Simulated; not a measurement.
**C: a line through an energy map**

Aim: follow the energy of C (P6_3/mmc, No. 194; 4 atoms in the cell) along one coordinate, volume per atom, with the other held at c/a of the conventional cell = 1.664.

A COD entry behind a cell of this session may itself be a prediction, so a difference from it is no test against experiment.

Method: DFT PBE, scalar-relativistic, plane waves, PAW.

41 further runs of the same task are left out: 41 set aside as unsound or not needed.

## 1. The system as given

Symmetry: P6_3/mmc, No. 194, hexagonal system. The conventional cell has a = 2.512 Å, b = 2.512 Å, c = 4.180 Å, α = 90.00°, β = 90.00°, γ = 120.00°. C (site symmetry 3m) has 4 C at 1.54 to 1.57 Å as nearest neighbours.

Coordinates:

```xyz
4
Lattice="2.5116 0.0000 0.0000 -1.2558 2.1751 0.0000 0.0000 0.0000 4.1803" Properties=species:S:1:pos:R:3 pbc="T T T"
C     0.0000    1.4501    0.2622
C     1.2558    0.7250    2.3524
C     0.0000    1.4501    1.8279
C     1.2558    0.7250    3.9181
```

This cell was relaxed beforehand with the same method: volume 5.71 Å³/atom, gap on the mesh 3.36 eV.

## 2. Plan of the line

The energy is mapped over volume and the cell's shape.

- volume per atom: 9 values from 5.024 to 6.395 Å³
- c/a of the conventional cell: 9 values from 1.387 to 1.997

Relaxed at each point: the atoms inside the fixed cell. Energies count from the relaxed crystal. Points are written as (first, second).

## 3. The run at (5.024 Å³, 1.664)

input.yaml

```yaml
crystal:
  lattice:
    - [2.4068177368, 0.0, 0.0]
    - [-1.2034088684, 2.0843653024, 0.0]
    - [0.0, 0.0, 4.0058306366]
  atoms:
    - { symbol: C, position: [0.3333333333, 0.6666666667, 0.0627314063] }
    - { symbol: C, position: [0.6666666667, 0.3333333333, 0.5627314063] }
    - { symbol: C, position: [0.3333333333, 0.6666666667, 0.4372685937] }
    - { symbol: C, position: [0.6666666667, 0.3333333333, 0.9372685937] }
basis:
  ecutwfc: 520.0
kpoints:
  mp_grid: { grid: [12, 12, 6] }
hamiltonian:
  xc: pbe
  pseudopotentials: { kind: paw, paw: { folder: soft_1 } }
scf:
  occupations: { method: gaussian, width: 0.05 }
output:
  forces: true
  stress: true
  eigenvalues: true
relax:
  adjacent_minimum: "off"
  f_tol: 0.01
  max_steps: 30
```

The run is started by

```console
$ dft run input.yaml --threads 1 --pin off --max-ram 2048MiB --backend cpu --events-out ev --progress --plain --runs-dir out
```

What it wrote (excerpt; [...] marks lines left out):

```text
Warning: output.stress: scf.convergence.dr2_threshold = 1e-7 eV (the SCF's general default) is looser than the 4e-10 eV advised for a printed stress (1e-10 eV for each atom of the cell: 4). What an SCF threshold leaves in a stress goes as its square root, and in the free energy as the [...]
Warning: RAYON_NUM_THREADS=1 ignored (pool sized by the plan → 1); use --threads N
[...]
Pseudopotentials: kind: paw
Pseudopotential: C, paw, valence charge 4, recommended cutoff 420 eV (normal), <dir>
Functional definition: PBE
[...]
Crystal: 4 atoms, lattice volume = 20.096 Å³
Basis set: ecut = 520 eV, 549 PW (Γ), exchange–correlation on 36×36×60 points (8 copies of the dense FFT grid, shifted against one another)
Bands: 12, of which v1, the nominal top of the filled ones, is band 8 counted from 1 (7 counted from 0)
Symmetry: 24 space group operations
Space group: P63/mmc (ITA 194), of the structure as read, at distance tolerance 2.7e-5 Å
k-points: 76 of 864
[...]
SCF iter   1: F=—  HF=-1004.158657 eV  |F-HF|=—  |Δ(HF+E_count)|=         —  Δρ=1.70e-1  dr2=4.05e0  ethr=3.10e-3  ⟨swp⟩=5.5  Hψ=5214  notcnv=0
[...]
relax step   1: F+E_penalty+E_count = -1002.59482493 eV  Δ(F+E_penalty+E_count) = +0.000e0 eV  max|allowed force component| = 1.680e-1 eV/Å  Δτ_max = 0.0000 Å  (6 SCF iters, dr2 threshold 2.50e-6 eV, accepted)
[...]
relax step   3: F+E_penalty+E_count = -1002.59544370 eV  Δ(F+E_penalty+E_count) = -1.730e-4 eV  max|allowed force component| = 5.083e-4 eV/Å  Δτ_max = 0.0010 Å  (3 SCF iters, dr2 threshold 4.94e-7 eV, accepted)
[...]
relax step   4: F+E_penalty+E_count = -1002.59544370 eV  Δ(F+E_penalty+E_count) = -4.808e-10 eV  max|allowed force component| = 4.495e-4 eV/Å  Δτ_max = 0.0000 Å  (2 SCF iters, accepted)
SCF converged after 2 iterations
Free energy (F): -1002.595444 eV
[...]
E sigma→0 (E₀):  -1002.595444 eV
Fermi energy:    17.434290 eV
[...]
--- Forces (eV/Å), atoms counted from 1 ---
  atom   1  C      0.00000000    -0.00000000    -0.00044951
  atom   2  C     -0.00000000     0.00000000    -0.00044951
  atom   3  C      0.00000000    -0.00000000     0.00044951
  atom   4  C     -0.00000000     0.00000000     0.00044951
[...]
--- Stress (GPa, compression-positive) ---
       69.354664       0.000000      -0.000000
       -0.000000      69.354664       0.000000
       -0.000000       0.000000      71.487577
  P = ⅓ Tr σ = 70.0656 GPa (700.656 kbar)
--- Band table (eV; the first three rows and the last of 76) ---
  k-point 0: bands = ["-7.5621", "-1.2550", "0.7763", "12.5264", "12.5264", "15.3532", "16.0316", "16.0316", "21.1522", "21.1522", "21.7200", "25.6433"]
[...]
--- Relaxed structure (4 steps of the walk, 4 accepted, 0 SCFs on fresh bases) ---
  F+E_penalty+E_count = -1002.59544370 eV   max|allowed force component| = 4.495e-4 eV/Å
  atoms:
    - { symbol: C, position: [0.3333333333333333, 0.6666666666666666, 0.06319117564326492] }
    - { symbol: C, position: [0.6666666666666666, 0.3333333333333333, 0.5631911756432648] }
    - { symbol: C, position: [0.3333333333333333, 0.6666666666666666, 0.43680882435673507] }
    - { symbol: C, position: [0.6666666666666666, 0.3333333333333333, 0.9368088243567353] }
```

It took 2.5 s on 1 thread of Intel Xeon 6975P-C (Granite Rapids), shared host; peak memory 0.34 GiB.

Step by step:

| step | energy from step 1 (eV/cell) | largest force component (eV/Å) |
| --- | --- | --- |
| 1 | 0.0000 | 0.1680 |
| 2 | -0.0004 | 0.0889 |
| 3 | -0.0006 | 0.0005 |
| 4 | -0.0006 | 0.0004 |

Step 1 is the start.

On the map this point reads 136 meV/atom.

## 4. Point (5.196 Å³, 1.664)

input.yaml: that of step 3 with these lines changed.

```diff
@@ -2,5 +2,5 @@
   lattice:
-    - [2.4068177368, 0.0, 0.0]
-    - [-1.2034088684, 2.0843653024, 0.0]
-    - [0.0, 0.0, 4.0058306366]
+    - [2.4339764612, 0.0, 0.0]
+    - [-1.2169882306, 2.1078854476, 0.0]
+    - [0.0, 0.0, 4.0510327508]
   atoms:
```

The run is started by

```console
$ dft run input.yaml --threads 1 --pin off --max-ram 2048MiB --backend cpu --events-out ev --progress --plain --runs-dir out
```

What it wrote (excerpt; [...] marks lines left out):

```text
[...]
relax step   4: F+E_penalty+E_count = -1002.84901890 eV  Δ(F+E_penalty+E_count) = -2.731e-10 eV  max|allowed force component| = 2.037e-4 eV/Å  Δτ_max = 0.0000 Å  (2 SCF iters, accepted)
SCF converged after 2 iterations
Free energy (F): -1002.849019 eV
[...]
E sigma→0 (E₀):  -1002.849019 eV
Fermi energy:    16.823146 eV
[...]
--- Forces (eV/Å), atoms counted from 1 ---
  atom   1  C      0.00000000     0.00000000    -0.00020366
  atom   2  C      0.00000000    -0.00000000    -0.00020366
  atom   3  C      0.00000000     0.00000000     0.00020366
  atom   4  C     -0.00000000    -0.00000000     0.00020366
[...]
--- Stress (GPa, compression-positive) ---
       48.110475       0.000000       0.000000
        0.000000      48.110475       0.000000
        0.000000       0.000000      49.444306
  P = ⅓ Tr σ = 48.5551 GPa (485.551 kbar)
--- Band table (eV; the first three rows and the last of 76) ---
  k-point 0: bands = ["-7.7367", "-1.6380", "0.5361", "11.9578", "11.9578", "14.7202", "15.3422", "15.3422", "20.4257", "20.4257", "20.9391", "24.5263"]
[...]
--- Relaxed structure (4 steps of the walk, 4 accepted, 0 SCFs on fresh bases) ---
  F+E_penalty+E_count = -1002.84901890 eV   max|allowed force component| = 2.037e-4 eV/Å
  atoms:
    - { symbol: C, position: [0.33333333333333337, 0.6666666666666667, 0.06307725093646932] }
    - { symbol: C, position: [0.6666666666666667, 0.33333333333333337, 0.5630772509364693] }
    - { symbol: C, position: [0.33333333333333337, 0.6666666666666667, 0.4369227490635307] }
    - { symbol: C, position: [0.6666666666666667, 0.33333333333333337, 0.9369227490635308] }
```

Wall time 2.6 s (1 thread of Intel Xeon 6975P-C (Granite Rapids), shared host); peak memory 0.34 GiB.

That is 72 meV/atom from the zero.

## 5. Grid point (5.367 Å³, 1.664)

input.yaml: that of step 4 with these lines changed.

```diff
@@ -2,5 +2,5 @@
   lattice:
-    - [2.4339764612, 0.0, 0.0]
-    - [-1.2169882306, 2.1078854476, 0.0]
-    - [0.0, 0.0, 4.0510327508]
+    - [2.4603894616, 0.0, 0.0]
+    - [-1.2301947308, 2.130759777, 0.0]
+    - [0.0, 0.0, 4.0949937058]
   atoms:
```

The run is started by

```console
$ dft run input.yaml --threads 1 --pin off --max-ram 2048MiB --backend cpu --events-out ev --progress --plain --runs-dir out
```

What it wrote (excerpt; [...] marks lines left out):

```text
Warning: output.stress: scf.convergence.dr2_threshold = 1e-7 eV (the SCF's general default) is looser than the 4e-10 eV advised for a printed stress (1e-10 eV for each atom of the cell: 4). What an SCF threshold leaves in a stress goes as its square root, and in the free energy as the [...]
Warning: RAYON_NUM_THREADS=1 ignored (pool sized by the plan → 1); use --threads N
[...]
[... 3 set-up lines as earlier in the session ...]
[...]
Crystal: 4 atoms, lattice volume = 21.468 Å³
Basis set: ecut = 520 eV, 573 PW (Γ), exchange–correlation on 40×40×64 points (8 copies of the dense FFT grid, shifted against one another)
Bands: 12, of which v1, the nominal top of the filled ones, is band 8 counted from 1 (7 counted from 0)
[... 1 set-up line as earlier in the session ...]
Space group: P63/mmc (ITA 194), of the structure as read, at distance tolerance 2.8e-5 Å
k-points: 76 of 864
[...]
--- Forces (eV/Å), atoms counted from 1 ---
  atom   1  C     -0.00000000    -0.00000000    -0.00009060
  atom   2  C     -0.00000000     0.00000000    -0.00009060
  atom   3  C      0.00000000    -0.00000000     0.00009060
  atom   4  C      0.00000000     0.00000000     0.00009060
[...]
--- Stress (GPa, compression-positive) ---
       29.788707      -0.000000       0.000000
       -0.000000      29.788707       0.000000
        0.000000       0.000000      30.524752
  P = ⅓ Tr σ = 30.0341 GPa (300.341 kbar)
--- Band table (eV; the first three rows and the last of 76) ---
  k-point 0: bands = ["-7.8988", "-1.9953", "0.3105", "11.4248", "11.4248", "14.1274", "14.6962", "14.6962", "19.7427", "19.7427", "20.2041", "23.4765"]
[...]
--- Relaxed structure (3 steps of the walk, 3 accepted, 0 SCFs on fresh bases) ---
  F+E_penalty+E_count = -1003.01583591 eV   max|allowed force component| = 9.060e-5 eV/Å
  atoms:
    - { symbol: C, position: [0.33333333333333326, 0.6666666666666665, 0.06296252096746231] }
    - { symbol: C, position: [0.6666666666666665, 0.33333333333333326, 0.5629625209674622] }
    - { symbol: C, position: [0.33333333333333326, 0.6666666666666665, 0.43703747903253765] }
    - { symbol: C, position: [0.6666666666666665, 0.33333333333333326, 0.9370374790325376] }
```

It took 2.2 s on 1 thread of Intel Xeon 6975P-C (Granite Rapids), shared host; peak memory 0.34 GiB.

The steps of the relaxation:

```csv
step,E - E(step 1) (eV/cell),largest force component (eV/Å)
1,0.0000,0.0757
2,-0.0001,0.0391
3,-0.0001,0.0001
```

Step 1 is the start.

Energy on the map's scale: 31 meV/atom.

## 6. Changed: mp_grid.grid [8, 8, 4], ecutwfc left out

input.yaml: that of step 5 with these lines changed.

```diff
@@ -10,6 +10,4 @@
     - { symbol: C, position: [0.6666666667, 0.3333333333, 0.9372685937] }
-basis:
-  ecutwfc: 520.0
 kpoints:
-  mp_grid: { grid: [12, 12, 6] }
+  mp_grid: { grid: [8, 8, 4] }
 hamiltonian:
@@ -21,4 +19,4 @@
   forces: true
+  eigenvalues: true
   stress: true
-  eigenvalues: true
 relax:
```

The run is started by

```console
$ dft run input.yaml --threads 1 --pin off --max-ram 2048MiB --backend cpu --events-out ev --progress --plain --runs-dir out
```

What it wrote:

```text
Warning: output.stress: scf.convergence.dr2_threshold = 1e-7 eV (the SCF's general default) is looser than the 4e-10 eV advised for a printed stress (1e-10 eV for each atom of the cell: 4). What an SCF threshold leaves in a stress goes as its square root, and in the free energy as the threshold itself, and one threshold admits the most on a small cell: of the crystals measured, under no hybrid functional and no lock of the moments, on runs that ended without the residual-converged pass, on stresses that held no estimate of that error, the worst erred by over 100 MPa in a component at 1e-7 eV an atom and by under 5 at 1e-10. Every solve of this run answers to scf.convergence.dr2_threshold, and the tensor of one is reported: a single SCF on the reported geometry and on this run's grids (its basis.xc_grid and basis.ecutrho_ratio typed), with scf.convergence.dr2_threshold at 4e-10 eV or tighter, prints it and tightens no other solve. Else set scf.convergence.dr2_threshold to 4e-10 eV or tighter. The threshold is an SCF's pass mark: one that does not reach it within its budget of iterations ends unconverged, or closes short of it on a stop that the run arms, and scf.convergence.dr2_threshold's page says what that costs each kind of run
Warning: RAYON_NUM_THREADS=1 ignored (pool sized by the plan → 1); use --threads N
The last accepted step is kept in <dir> (removed where the run ends without a failure and the disk answers)
Engine: dft, x86_64-unknown-linux-gnu
[... 3 set-up lines as earlier in the session ...]
  parameter kappa = 0.804
  parameter beta = 0.06672455060314922
  exchange = pbe_x(kappa = kappa, mu = beta*pi^2/3)
  correlation = pbe_c(beta = beta)
Crystal: 4 atoms, lattice volume = 21.468 Å³
Basis set: ecut = 420 eV, 391 PW (Γ), exchange–correlation on 36×36×60 points (8 copies of the dense FFT grid, shifted against one another)
Bands: 12, of which v1, the nominal top of the filled ones, is band 8 counted from 1 (7 counted from 0)
[... 2 set-up lines as earlier in the session ...]
k-points: 30 of 256
Non-local potential: C, projectors of the file, l = 0: 2, l = 1: 2, l = 2: 1
PAW form: soft (Blöchl's): semilocal exchange-correlation on the pseudo side does not see the compensation charge
PAW one-centre angular grid: C, 110 points (default); XC on 64 Gauss nodes
Initial density: superposition of atomic densities (chi_scale 0.1, normalization cell)
Initial wavefunctions: pseudopotential atomic-orbital guess
Functional: x = pbe(κ = 0.804, μ = 0.2195149727645171), c = pbe(β = 0.06672455060314922)
SCF iter   1: F=—  HF=-1004.321077 eV  |F-HF|=—  |Δ(HF+E_count)|=         —  Δρ=1.52e-1  dr2=3.51e0  ethr=3.10e-3  ⟨swp⟩=5.4  Hψ=1961  notcnv=0
preconditioner: auto → none  [insulator: Δε(μ)=4.747 eV  Ē_g=17.762 eV  σ=0.050 eV  W_gap=1.00  n_scr=2 (ndim 8)  ℏωp=32.1 eV  f_vac=0.000  D(μ)=0.00/eV (n_scr^D=0)  ε∞_Penn≈4.3]
SCF iter   2: F=—  HF=-1003.133542 eV  |F-HF|=—  |Δ(HF+E_count)|=    1.19e0  Δρ=5.98e-2  dr2=4.83e-1  ethr=3.10e-3  ⟨swp⟩=2.1  Hψ=947  notcnv=0
SCF iter   3: F=—  HF=-1003.007256 eV  |F-HF|=—  |Δ(HF+E_count)|=   1.26e-1  Δρ=6.26e-3  dr2=2.66e-3  ethr=3.02e-3  ⟨swp⟩=3.0  Hψ=720  notcnv=0
SCF iter   4: F=—  HF=-1003.008255 eV  |F-HF|=—  |Δ(HF+E_count)|=   9.99e-4  Δρ=2.84e-4  dr2=7.54e-6  ethr=1.66e-5  ⟨swp⟩=2.2  Hψ=547  notcnv=0
SCF iter   5: F=—  HF=-1003.008258 eV  |F-HF|=—  |Δ(HF+E_count)|=   3.82e-6  Δρ=3.07e-5  dr2=4.98e-8  ethr=1.56e-8  ⟨swp⟩=6.4  Hψ=1876  notcnv=0
SCF iter   6: F=-1003.008259 eV  HF=-1003.008259 eV  |F-HF|=1.00e-10  |Δ(HF+E_count)|=   1.20e-7  Δρ=1.88e-6  dr2=5.04e-10  ethr=3.11e-10  ⟨swp⟩=1.5  Hψ=1078  notcnv=0
SCF 1 converged in 6 iterations: F = -1003.008259 eV  dr2 = 5.04e-10
relax step   1: F+E_penalty+E_count = -1003.00825855 eV  Δ(F+E_penalty+E_count) = +0.000e0 eV  max|allowed force component| = 7.477e-2 eV/Å  Δτ_max = 0.0000 Å  (6 SCF iters, dr2 threshold 2.50e-6 eV, accepted)
Initial density: handed on by an earlier stage of this run
Initial wavefunctions: those handed on with the density
iter 1 solved again at ethr=2.11e-8 eV; its pass at ethr=3.10e-3 eV (dr2=3.38e-6 eV) is discarded
SCF iter   1: F=—  HF=-1003.008361 eV  |F-HF|=—  |Δ(HF+E_count)|=         —  Δρ=1.76e-4  dr2=3.46e-6  ethr=2.11e-8  ⟨swp⟩=1.1  Hψ=1447  notcnv=0
preconditioner: auto → none  [insulator: Δε(μ)=3.514 eV  Ē_g=17.585 eV  σ=0.050 eV  W_gap=1.00  n_scr=2 (ndim 8)  ℏωp=32.1 eV  f_vac=0.000  D(μ)=0.00/eV (n_scr^D=0)  ε∞_Penn≈4.3]
SCF iter   2: F=—  HF=-1003.008361 eV  |F-HF|=—  |Δ(HF+E_count)|=   5.44e-7  Δρ=7.08e-5  dr2=4.69e-7  ethr=2.11e-8  ⟨swp⟩=2.1  Hψ=569  notcnv=0
SCF iter   3: F=-1003.008361 eV  HF=-1003.008361 eV  |F-HF|=1.78e-9  |Δ(HF+E_count)|=   9.48e-8  Δρ=7.64e-6  dr2=4.17e-9  ethr=2.18e-9  ⟨swp⟩=4.9  Hψ=1464  notcnv=0
SCF 2 converged in 3 iterations: F = -1003.008361 eV  dr2 = 4.17e-9
relax step   2: F+E_penalty+E_count = -1003.00836111 eV  Δ(F+E_penalty+E_count) = -1.026e-4 eV  max|allowed force component| = 3.857e-2 eV/Å  Δτ_max = 0.0005 Å  (3 SCF iters, dr2 threshold 3.49e-7 eV, accepted)
SCF iter   1: F=—  HF=-1003.008398 eV  |F-HF|=—  |Δ(HF+E_count)|=         —  Δρ=1.93e-4  dr2=4.07e-6  ethr=2.45e-7  ⟨swp⟩=2.0  Hψ=1074  notcnv=0
preconditioner: auto → none  [insulator: Δε(μ)=3.492 eV  Ē_g=17.585 eV  σ=0.050 eV  W_gap=1.00  n_scr=2 (ndim 8)  ℏωp=32.1 eV  f_vac=0.000  D(μ)=0.00/eV (n_scr^D=0)  ε∞_Penn≈4.3]
SCF iter   2: F=—  HF=-1003.008398 eV  |F-HF|=—  |Δ(HF+E_count)|=   6.14e-7  Δρ=7.84e-5  dr2=5.58e-7  ethr=2.55e-8  ⟨swp⟩=1.1  Hψ=616  notcnv=0
SCF iter   3: F=-1003.008398 eV  HF=-1003.008398 eV  |F-HF|=2.33e-9  |Δ(HF+E_count)|=   9.28e-8  Δρ=8.42e-6  dr2=5.08e-9  ethr=6.25e-10  ⟨swp⟩=5.5  Hψ=1653  notcnv=0
SCF 3 converged in 3 iterations: F = -1003.008398 eV  dr2 = 5.08e-9
relax step   3: F+E_penalty+E_count = -1003.00839826 eV  Δ(F+E_penalty+E_count) = -3.715e-5 eV  max|allowed force component| = 8.612e-5 eV/Å  Δτ_max = 0.0005 Å  (3 SCF iters, accepted)
SCF converged after 3 iterations
Free energy (F): -1003.008398 eV
Harris-Foulkes:  -1003.008398 eV  (|F-HF|=2.33e-9)
Internal energy: -1003.008398 eV  (E = F + TS)
E sigma→0 (E₀):  -1003.008398 eV
Fermi energy:    16.444009 eV
--- Per-component energies (eV) ---
  E_band       = 80.691100
  E_kinetic    = 367.373390
  E_local      = -214.059428  (includes V_loc(G=0)·N_el)
  E_nonlocal   = 92.688556
  E_hartree    = 52.261780
  E_xc         = -192.849941
  E_vxc        = -238.331788  (∫ρ·V_xc dr)
  E_paw        = -400.497251  (= ΣΔE_a)
  E_vpaw       = -31.503275  (= ΣTr[D̂ρ^β])
  E_aug_tail   = 0.000089  (compensation charges beyond the density's cutoff)
  E_ewald      = -707.925593
  E_smearing   = -0.000000  (= −TS)
  E_closure    = 0.000000  (closes the sum)
  Σ components = -1003.008398   (vs F -1003.008398, Δ=0.00e0)
--- Forces (eV/Å), atoms counted from 1 ---
  atom   1  C      0.00000000    -0.00000000    -0.00008612
  atom   2  C      0.00000000     0.00000000    -0.00008612
  atom   3  C      0.00000000    -0.00000000     0.00008612
  atom   4  C      0.00000000     0.00000000     0.00008612
  max |Σ_I F_I| component: 4.28e-17 eV/Å
--- Stress (GPa, compression-positive) ---
       29.799196       0.000000       0.000000
       -0.000000      29.799196       0.000000
        0.000000       0.000000      30.468287
  P = ⅓ Tr σ = 30.0222 GPa (300.222 kbar)
--- Band table (eV; the first three rows and the last of 30) ---
  k-point 0: bands = ["-7.8989", "-1.9957", "0.3105", "11.4253", "11.4253", "14.1290", "14.6976", "14.6976", "19.7435", "19.7435", "20.2047", "23.4759"]
  k-point 1: bands = ["-7.4608", "-4.0536", "3.1086", "11.6568", "11.7712", "11.7712", "13.9892", "13.9892", "20.5284", "20.5284", "21.4706", "23.3328"]
  k-point 2: bands = ["-6.1585", "-6.1585", "7.3286", "7.3286", "12.7296", "12.7296", "12.7296", "12.7296", "22.1452", "22.1452", "22.1452", "22.1452"]
  k-point 29: bands = ["0.2248", "0.2248", "1.7807", "1.7807", "5.3142", "5.3142", "10.0688", "10.0688", "22.2521", "22.2521", "24.2542", "24.2542"]
--- Relaxed structure (3 steps of the walk, 3 accepted, 0 SCFs on fresh bases) ---
  F+E_penalty+E_count = -1003.00839826 eV   max|allowed force component| = 8.612e-5 eV/Å
  atoms:
    - { symbol: C, position: [0.33333333333333326, 0.6666666666666665, 0.06295938033922888] }
    - { symbol: C, position: [0.6666666666666665, 0.33333333333333326, 0.5629593803392288] }
    - { symbol: C, position: [0.33333333333333326, 0.6666666666666665, 0.43704061966077107] }
    - { symbol: C, position: [0.6666666666666665, 0.33333333333333326, 0.9370406196607711] }
```

It took 0.85 s on 1 thread of Intel Xeon 6975P-C (Granite Rapids), shared host; peak memory 0.28 GiB.

```csv
run,ending,energy change,pressure (GPa),gap (eV),force (eV/Å),cycles,time
step 5,converged,0,30.0,3.11,0.00,-,2.2 s
variant,converged,+1.9 meV/atom,30.0,3.49,0.00,-,0.85 s
```

Changing the k-point mesh and cutoff moves the energy by +1.9 meV/atom, and the gap on the mesh goes from 3.11 to 3.49 eV. More than one kind of setting changed, and this run alone doesn't tell their shares apart. A gap read on a mesh depends on which points the mesh holds, and a coarse mesh shifts the density too. Cost: 0.85 s against 2.2 s.

[end of part 1 of 2]
